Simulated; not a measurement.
# LaS (110): surface energy and levels, part 2 of 2

Aim: for LaS, compute energy, relaxation and work function or band edges of the (110) face.

DFT PBEsol, scalar-relativistic, plane waves, PAW. Earlier steps stand in the parts before.

### Step 5. Relaxing the (110) slab

File input.yaml:

```yaml
crystal:
  lattice:
    - [4.1049125969, 0.0, 0.0]
    - [0.0, 5.8052230668, 0.0]
    - [0.0, 0.0, 27.3147377906]
  atoms:
    - { symbol: La, position: [0.5, 0.5, 0.2745770455] }
    - { symbol: S, position: [0.5, 0.0, 0.2745770455] }
    - { symbol: La, position: [0.0, 0.0, 0.3497180303] }
    - { symbol: S, position: [0.0, 0.5, 0.3497180303] }
    - { symbol: La, position: [0.5, 0.5, 0.4248590152] }
    - { symbol: S, position: [0.5, 0.0, 0.4248590152] }
    - { symbol: La, position: [0.0, 0.0, 0.5] }
    - { symbol: S, position: [0.0, 0.5, 0.5] }
    - { symbol: La, position: [0.5, 0.5, 0.5751409848] }
    - { symbol: S, position: [0.5, 0.0, 0.5751409848] }
    - { symbol: La, position: [0.0, 0.0, 0.6502819697] }
    - { symbol: S, position: [0.0, 0.5, 0.6502819697] }
    - { symbol: La, position: [0.5, 0.5, 0.7254229545] }
    - { symbol: S, position: [0.5, 0.0, 0.7254229545] }
basis:
  ecutwfc: 420
kpoints:
  mp_grid: { grid: [9, 6, 1] }
hamiltonian:
  xc: pbesol
scf:
  occupations: { method: gaussian, width: 0.1 }
output:
  forces: true
  eigenvalues: true
  write_density: true
  write_potential: true
  elf: true
  volumetric_format: npy
relax:
  adjacent_minimum: "off"
  f_tol: 0.02
  max_steps: 60
efield:
  axis: 3
  dipole_correction: true
```

The run is started by

```sh
dft run input.yaml --threads 1 --pin off --max-ram 2560MiB --backend cpu --events-out ev --progress --plain --runs-dir out
```

The program printed:

```text
Warning: RAYON_NUM_THREADS=1 ignored (pool sized by the plan → 1); use --threads N
Engine: dft, x86_64-unknown-linux-gnu
Pseudopotentials: kind: paw
Pseudopotential: La, paw, valence charge 11, recommended cutoff 420 eV (normal), La.paw
Pseudopotential: S, paw, valence charge 6, recommended cutoff 420 eV (normal), S.paw
Functional definition: PBEsol
  exchange = pbesol_x
  correlation = pbesol_c
Crystal: 14 atoms, lattice volume = 650.908 Å³
Basis set: ecut = 420 eV, 12681 PW (Γ), exchange–correlation on 60×80×384 points (8 copies of the dense FFT grid, shifted against one another)
Bands: 74, of which v1, the nominal top of the filled ones, is band 60 counted from 1 (59 counted from 0)
Symmetry: 4 space group operations
k-points: 20 of 54
Non-local potential: La, projectors of the file, l = 0: 3, l = 1: 2, l = 2: 2, l = 3: 3
Non-local potential: S, projectors of the file, l = 0: 2, l = 1: 2, l = 2: 2
PAW form: soft (Blöchl's): semilocal exchange-correlation on the pseudo side does not see the compensation charge
PAW frozen core: La, regenerated for the run's functional, and the local potential with it (the file was generated under x = pbe(κ = 0.804, μ = 0.2195149727645171), c = pbe(β = 0.06672455060314922))
PAW frozen core: S, regenerated for the run's functional, and the local potential with it (the file was generated under x = pbe(κ = 0.804, μ = 0.2195149727645171), c = pbe(β = 0.06672455060314922))
PAW one-centre angular grid: La, 590 points (default); XC on 64 Gauss nodes
PAW one-centre angular grid: S, 110 points (default); XC on 64 Gauss nodes
Initial density: superposition of atomic densities (neutral atoms: chi_scale 0, normalization atom), corrected by the library's trained network
Initial wavefunctions: pseudopotential atomic-orbital guess
Functional: x = pbesol(κ = 0.804, μ = 0.12345679012345678), c = pbesol(β = 0.046)
SCF iter   1: F=—  HF=-49351.008069 eV  |F-HF|=—  |Δ(HF+E_count)|=         —  Δρ=3.65e-3  dr2=5.82e-1  ethr=1.77e-3  p=0.000 e·Å  D=6.93e-14 V/Å  ΔV_dip=-0.00 eV  dr2_dipole=3.44e-8  V_vac-E_F(+/−)=2.73/2.73 eV  ⟨swp⟩=8.8  Hψ=7923  notcnv=0
efield: sawtooth ramp at fractional position 0.9500 (placed from the atoms, in the widest stretch of the axis that holds none; the zero of the levels goes with the place), width 0.1000; the density the first Hamiltonian is built on has a dipole p = 0.000 e·Å; the dipole correction subtracts the counter field D = 6.93e-14 V/Å, which shifts the + side's vacuum level by -0.00 eV against the − side's; the planar-averaged density in the ramp window peaks in size at 1.2e-4 e/Å³
preconditioner: auto → LDOS  [metal: Δε(μ)=0.015 eV  Ē_g=11.021 eV  σ=0.100 eV  W_gap=0.09  n_scr=96 (ndim 8)  ℏωp=14.9 eV  f_vac=0.413  D(μ)=8.95/eV (n_scr^D=36)  β→1.0]
SCF iter   2: F=—  HF=-49350.966147 eV  |F-HF|=—  |Δ(HF+E_count)|=   4.19e-2  Δρ=2.61e-3  dr2=9.61e-2  ethr=4.89e-4  p=-0.000 e·Å  D=-3.94e-5 V/Å  ΔV_dip=0.00 eV  dr2_dipole=2.32e-7  V_vac-E_F(+/−)=2.27/2.27 eV  ⟨swp⟩=3.6  Hψ=3065  notcnv=0  defer=113
SCF iter   3: F=—  HF=-49350.953463 eV  |F-HF|=—  |Δ(HF+E_count)|=   1.27e-2  Δρ=7.23e-4  dr2=3.32e-2  ethr=8.08e-5  p=-0.000 e·Å  D=-2.25e-5 V/Å  ΔV_dip=0.00 eV  dr2_dipole=9.11e-8  V_vac-E_F(+/−)=2.34/2.34 eV  ⟨swp⟩=2.6  Hψ=2618  notcnv=0  defer=113
SCF iter   4: F=—  HF=-49350.951363 eV  |F-HF|=—  |Δ(HF+E_count)|=   2.10e-3  Δρ=3.61e-4  dr2=3.23e-3  ethr=2.79e-5  p=-0.000 e·Å  D=-1.33e-5 V/Å  ΔV_dip=0.00 eV  dr2_dipole=2.59e-8  V_vac-E_F(+/−)=2.25/2.25 eV  ⟨swp⟩=1.9  Hψ=1691  notcnv=0  defer=113
SCF iter   5: F=—  HF=-49350.951753 eV  |F-HF|=—  |Δ(HF+E_count)|=   3.90e-4  Δρ=9.68e-5  dr2=2.33e-4  ethr=2.71e-6  p=-0.000 e·Å  D=-8.96e-6 V/Å  ΔV_dip=0.00 eV  dr2_dipole=5.45e-9  V_vac-E_F(+/−)=2.20/2.20 eV  ⟨swp⟩=2.1  Hψ=2165  notcnv=0  defer=113
SCF iter   6: F=—  HF=-49350.951907 eV  |F-HF|=—  |Δ(HF+E_count)|=   1.54e-4  Δρ=3.81e-5  dr2=3.53e-5  ethr=1.95e-7  p=-0.000 e·Å  D=-3.53e-6 V/Å  ΔV_dip=0.00 eV  dr2_dipole=8.16e-10  V_vac-E_F(+/−)=2.18/2.18 eV  ⟨swp⟩=2.5  Hψ=2500  notcnv=0  defer=113
SCF iter   7: F=-49350.951923 eV  HF=-49350.951924 eV  |F-HF|=4.29e-7  |Δ(HF+E_count)|=   1.66e-5  Δρ=1.47e-5  dr2=3.97e-6  ethr=8.40e-9  p=-0.000 e·Å  D=-1.33e-6 V/Å  ΔV_dip=0.00 eV  dr2_dipole=6.14e-10  V_vac-E_F(+/−)=2.17/2.17 eV  ⟨swp⟩=29.8  Hψ=18731  notcnv=0
WARN: efield: at this solve's end the planar-averaged density reaches 2.17e-5 e/Å³ inside the ramp window [0.9134, 0.0866] (bound 1e-5 e/Å³); the window's nearer edge stands 5.13 Å from this solve's nearest atom along the axis. Its work functions, free energy, forces, stress, dipole, levels and responses can be off, and this figure does not tell by how much. A short vacuum, a low `basis.ecutwfc` or `basis.ecutrho_ratio` and negative occupations (`scf.occupations.method`) can put density there. See the manual's quickstart, § The vacuum guard
SCF 1 converged in 7 iterations: F = -49350.951923 eV  dr2 = 3.97e-6
relax step   1: F+E_penalty+E_count = -49350.95192349 eV  Δ(F+E_penalty+E_count) = +0.000e0 eV  max|allowed force component| = 9.555e-1 eV/Å  Δτ_max = 0.0000 Å  (7 SCF iters, dr2 threshold 1.00e-5 eV, accepted)
[... 14 lines left out ...]
relax step   2: F+E_penalty+E_count = -49351.18080931 eV  Δ(F+E_penalty+E_count) = -2.289e-1 eV  max|allowed force component| = 2.599e-1 eV/Å  Δτ_max = 0.1947 Å  (6 SCF iters, dr2 threshold 5.71e-5 eV, accepted)
[... 9 lines left out ...]
relax step   3: F+E_penalty+E_count = -49351.19022652 eV  Δ(F+E_penalty+E_count) = -9.417e-3 eV  max|allowed force component| = 7.143e-2 eV/Å  Δτ_max = 0.0597 Å  (6 SCF iters, dr2 threshold 4.22e-6 eV, accepted)
[... 9 lines left out ...]
relax step   4: F+E_penalty+E_count = -49351.19174792 eV  Δ(F+E_penalty+E_count) = -1.521e-3 eV  max|allowed force component| = 9.562e-3 eV/Å  Δτ_max = 0.0187 Å  (6 SCF iters, accepted)
WARN: The output density's exchange-correlation potential varies sharply where the density is thin. Do not read a vacuum level from v_tot or v_xc, or from such a field of the output density. On a cell that repeats whose density bears no net charge and no dipole along the vacuum's axis use v_es (v_loc + v_h of the components); under efield.dipole_correction with no amplitude use v_es + v_field, which holds any external_charges[].barrier, or the levels of the report's work_function block, which leave it out; under a non-zero efield.amplitude the vacuum is tilted and has no level; on a cell that repeats and bears such a dipole with no correction it is tilted too, and efield.dipole_correction with no amplitude gives each side of its ramp a level where efield: is served; in a cell that repeats whose density bears a net charge (total_charge, or a fill off its count) it is curved and has none; of a slab under crystal.periodic whose density bears no net charge use v_es, which has a level on each side, short of where the two are joined; of another it falls or rises all the way out and has none; of a slab beside external_charges read slab_vacuum_level instead, which it has where they leave it neutral. The grid or the basis barely resolves most such structure, and the values can differ between equally converged runs; as a rule a tighter scf.convergence.dr2_threshold does not remove it. Where the density itself ripples (under the LDA too) a higher basis.ecutwfc lessens it. The files hold the spikes' plane waves up to the density's cutoff. Files: v_tot_of_output_density and the like, and their columns of v_z.tsv (output.write_potential); v_xc_of_output_density and the like, and their columns of v_comp_z.tsv (output.write_potential_components). Measured: with its Gaussian average of σ = 0.25 Å subtracted twice, the exchange-correlation potential is over 0.1 eV at 3064 of the grid points where the equally averaged density (valence and model cores) is under 1e-3 e/Å³, and 1.52 eV at the most among them, at an averaged density of 1.1e-7 e/Å³. The input density's (outcome.potential() and, of a run that writes arrays, v_tot and v_xc) is over 0.1 eV, so measured, at 16 points of its own thin density, 0.117 eV at the most. See output.write_potential in the manual, Limitations
SCF converged after 6 iterations
Free energy (F): -49351.191748 eV
Harris-Foulkes:  -49351.191748 eV  (|F-HF|=1.48e-9)
Internal energy: -49351.155784 eV  (E = F + TS)
E sigma→0 (E₀):  -49351.173766 eV
Entropy (-TS):   -0.035964 eV (-2.569 meV/atom)
Fermi energy:    5.172264 eV
Dipole field:    D = -0.000000 V/Å  (p = -0.000000 e·Å, saw-weighted, corrected)
Work function:   Φ+ = 2.2719 eV   Φ− = 2.2719 eV
Levels:          The Fermi level and band energies are counted from a zero that moves with the ramp; work functions are not
--- Per-component energies (eV) ---
  E_band       = -909.285335
  E_kinetic    = 2107.585397
  E_local      = -59462.930114  (includes V_loc(G=0)·N_el)
  E_nonlocal   = 883.654043
  E_hartree    = 28855.642901
  E_xc         = -1649.674671
  E_vxc        = -1653.532884  (∫ρ·V_xc dr)
  E_paw        = -41395.262985  (= ΣΔE_a)
  E_vpaw       = -495.353974  (= ΣTr[D̂ρ^β])
  E_aug_tail   = 0.000011  (compensation charges beyond the density's cutoff)
  E_efield     = 0.000000  (sawtooth field / dipole correction)
  E_vefield    = 0.000000  (∫n·V_field dr)
  E_ewald      = 21308.209423
  E_core_change = 1.620211  (= ΣΔE_core)
  E_smearing   = -0.035964  (= −TS)
  E_closure    = -0.000000  (closes the sum)
  Σ components = -49351.191748   (vs F -49351.191748, Δ=0.00e0)
--- Forces (eV/Å), atoms counted from 1 ---
  atom   1  La     0.00000000     0.00000000     0.00956215
  atom   2  S      0.00000000     0.00000000    -0.00095725
  atom   3  La     0.00000000     0.00000000     0.00187383
  atom   4  S      0.00000000     0.00000000    -0.00285710
  atom   5  La     0.00000000     0.00000000    -0.00273767
  atom   6  S      0.00000000     0.00000000     0.00128277
  atom   7  La     0.00000000     0.00000000    -0.00000002
  atom   8  S      0.00000000     0.00000000    -0.00000009
  atom   9  La     0.00000000     0.00000000     0.00273756
  atom  10  S      0.00000000     0.00000000    -0.00128262
  atom  11  La     0.00000000     0.00000000    -0.00187416
  atom  12  S      0.00000000     0.00000000     0.00285738
  atom  13  La     0.00000000     0.00000000    -0.00956224
  atom  14  S      0.00000000     0.00000000     0.00095737
  max |Σ_I F_I| component: 9.91e-8 eV/Å
--- Band table (eV; the first three rows and the last of 20) ---
  k-point 0: bands = ["-28.2094", "-28.2094", "-27.7175", "-27.5899", "-27.5865", "-27.5331", "-27.5301", "-12.4840", "-12.4374", "-12.0937", "-12.0863", "-12.0728", "-11.8750", "-11.8746", "-11.8578", "-11.8436", "-11.6505", "-11.6232", "-11.5809", "-11.4651", "-11.4501", "-11.3206", "-11.2773", "-11.2695", "-11.2296", "-11.2056", "-11.1316", "-11.1235", "-8.5103", "-8.3612", "-8.1247", "-7.8669", "-7.6671", "-7.3152", "-7.2330", "-0.0566", "0.2202", "0.3854", "0.5341", "0.7878", "0.8531", "1.0020", "1.3724", "1.3841", "1.3966", "1.4676", "1.5711", "1.5772", "1.6205", "1.9101", "1.9199", "2.2442", "2.3064", "2.3098", "2.5050", "2.6230", "3.6054", "4.4256", "5.2933", "5.2953", "5.3248", "5.4237", "5.4648", "5.5198", "5.5498", "5.5792", "5.8160", "5.9068", "6.0135", "6.1662", "6.2198", "6.3697", "6.3864", "6.4185"]
[... 3 lines left out ...]
--- Relaxed structure (4 steps of the walk, 4 accepted, 0 SCFs on fresh bases) ---
  F+E_penalty+E_count = -49351.19174792 eV   max|allowed force component| = 9.562e-3 eV/Å
  atoms:
    - { symbol: La, position: [0.5, 0.5, 0.28198635500750785] }
    - { symbol: S, position: [0.5, 0.0, 0.27367524264766246] }
    - { symbol: La, position: [0.0, 0.0, 0.3485912427744667] }
    - { symbol: S, position: [0.0, 0.5, 0.3499424794677933] }
    - { symbol: La, position: [0.5, 0.5, 0.42378815712153023] }
    - { symbol: S, position: [0.5, 0.0, 0.4249326680599517] }
    - { symbol: La, position: [0.0, 0.0, 0.5000000008578994] }
    - { symbol: S, position: [0.0, 0.5, 0.5000000018691017] }
    - { symbol: La, position: [0.5, 0.5, 0.5762118440984108] }
    - { symbol: S, position: [0.5, 0.0, 0.5750673318789018] }
    - { symbol: La, position: [0.0, 0.0, 0.6514087576478294] }
    - { symbol: S, position: [0.0, 0.5, 0.6500575193644189] }
    - { symbol: La, position: [0.5, 0.5, 0.7180136437661938] }
    - { symbol: S, position: [0.5, 0.0, 0.726324755438333] }
```

It took 24 min on 1 thread of AMD EPYC (Zen 3), shared host; peak memory 1.1 GiB.

The steps of the relaxation:

```csv
step,energy from step 1 (eV/cell),largest force component (eV/Å)
1,0.0000,0.9555
2,-0.2289,0.2599
3,-0.2383,0.0714
4,-0.2398,0.0096
```

Step 1 is the start.

Read from this run: work function 2.27 eV.

Plane-averaged electrostatic potential energy of an electron across the slab, counted from the Fermi level:

z (Å), V (eV) and a bar:
```
     1.71       2.27 ##############################
     2.28       2.27 ##############################
     2.56       2.27 ##############################
     3.13       2.27 ##############################
     3.70       2.27 ##############################
     4.27       2.26 ##############################
     4.55       2.25 ##############################
     5.12       2.21 ##############################
     5.69       2.03 #############################
     5.98       1.76 #############################
     6.54      -0.07 ########################
     7.11      -6.92 ######
     7.68      -9.14 #
     7.97      -8.27 ###
     8.54      -4.33 #############
     9.10      -8.31 ###
     9.39      -9.40 
     9.96      -8.14 ###
    10.53      -2.84 #################
    11.10      -7.35 #####
    11.38      -9.08 #
    11.95      -8.52 ##
    12.52      -2.94 #################
    12.80      -3.43 ###############
    13.37      -8.98 #
    13.94      -8.98 #
    14.51      -3.43 ###############
    14.80      -2.94 #################
    15.36      -8.52 ##
    15.93      -9.08 #
    16.22      -7.35 #####
    16.79      -2.84 #################
    17.36      -8.14 ###
    17.93      -9.40 
    18.21      -8.31 ###
    18.78      -4.33 #############
    19.35      -8.27 ###
    19.63      -9.14 #
    20.20      -6.92 ######
    20.77      -0.07 ########################
    21.34       1.76 #############################
    21.62       2.03 #############################
    22.19       2.21 ##############################
    22.76       2.25 ##############################
    23.05       2.26 ##############################
    23.62       2.27 ##############################
    24.18       2.27 ##############################
    24.75       2.27 ##############################
    25.04       2.27 ##############################
    25.61       2.27 ##############################
```

Density in a lattice plane of the grid's cell (edges 5.81 and 27.31 Å, at 0.500 of the third edge), which holds La and S.

Values in e/Å³, 12 rows by 6 columns:
```
0.00 0.00 0.00 0.00 0.00 0.00
0.00 0.00 0.00 0.00 0.00 0.00
1.02 0.33 0.25 1.18 0.25 0.33
0.11 0.07 0.09 0.20 0.09 0.07
0.49 0.55 0.80 1.42 0.80 0.55
0.08 0.05 0.05 0.07 0.05 0.05
0.49 0.55 0.80 1.42 0.80 0.55
0.11 0.07 0.09 0.20 0.09 0.07
1.02 0.33 0.25 1.18 0.25 0.33
0.00 0.00 0.00 0.00 0.00 0.00
0.00 0.00 0.00 0.00 0.00 0.00
0.00 0.00 0.00 0.00 0.00 0.00
```
Columns run along the first of these edges and rows up along the second, over one cell in 6 and 12 even steps from the bottom left corner. Atoms in the plane (fractional): La at (0.50, 0.28), S at (0.00, 0.27), La at (0.50, 0.42), S at (0.00, 0.42), La at (0.50, 0.58), S at (0.00, 0.58), La at (0.50, 0.72), S at (0.00, 0.73).

ELF in the same plane.

Ten even steps from ' ' (0.00) to '@' (0.87):
```
            
            
            
==::      ::
@@@@==@@==@@
@@####**####
  ..::..::..
@@%%**%%**%%
@@%%++@@++%%
......  ....
@@%%++@@++%%
@@%%**%%**%%
  ..::..::..
@@####**####
@@@@==@@==@@
==::      ::
            
            
            
            
```
Columns run along the first of these edges and rows up along the second, over one cell in 6 and 20 even steps from the bottom left corner. Atoms in the plane (fractional): La at (0.50, 0.28), S at (0.00, 0.27), La at (0.50, 0.42), S at (0.00, 0.42), La at (0.50, 0.58), S at (0.00, 0.58), La at (0.50, 0.72), S at (0.00, 0.73).

Both are smooth fields of the valence electrons: close to the nuclei they are not physical.

Outside the cores ELF peaks at 0.88 in the shell around S, 0.9 Å from S.

### Step 6. What the (110) slab gives

γ = (E_slab − N E_bulk) / (2A); here N = 14 and A = 23.83 Å².

|  | as cut | relaxed |
| --- | --- | --- |
| surface energy, mean of both faces | 1.23 J/m² | 1.15 J/m² |
| work function | 2.16 eV | 2.27 eV |
| dipole along +c (e·Å/cell) | 0.000 | 0.000 |

How the layers moved (bottom to top):

```
plane  atoms  spacing to the next, as cut (Å)  relaxed (Å)  change (%)  rumpling (Å)
    1    LaS                            2.052        1.951        -4.9         0.227
    2    LaS                            2.052        2.051        -0.1         0.037
    3    LaS                            2.052        2.066        +0.7         0.031
    4    LaS                            2.052        2.066        +0.7         0.000
    5    LaS                            2.052        2.051        -0.1         0.031
    6    LaS                            2.052        1.951        -4.9         0.037
    7    LaS                                                                   0.227
```

### Step 7. Outcome

This closing draws on all 2 parts.

| quantity | value |
| --- | --- |
| surface energy, (110), cut with LaS on top | 1.15 J/m² |
| work function, (110), cut with LaS on top | 2.27 eV |

**Reading.** On (110) the top spacing contracts by 4.9 %, and relaxation gains 0.083 J/m² a face. The top plane rumples by 0.23 Å. In some runs the vacuum holds more charge than the dipole correction wants, so vacuum levels can be off. Spin-orbit coupling is left out for La. Spin polarisation is off in the runs that give these values; a magnetic solution could lie lower.
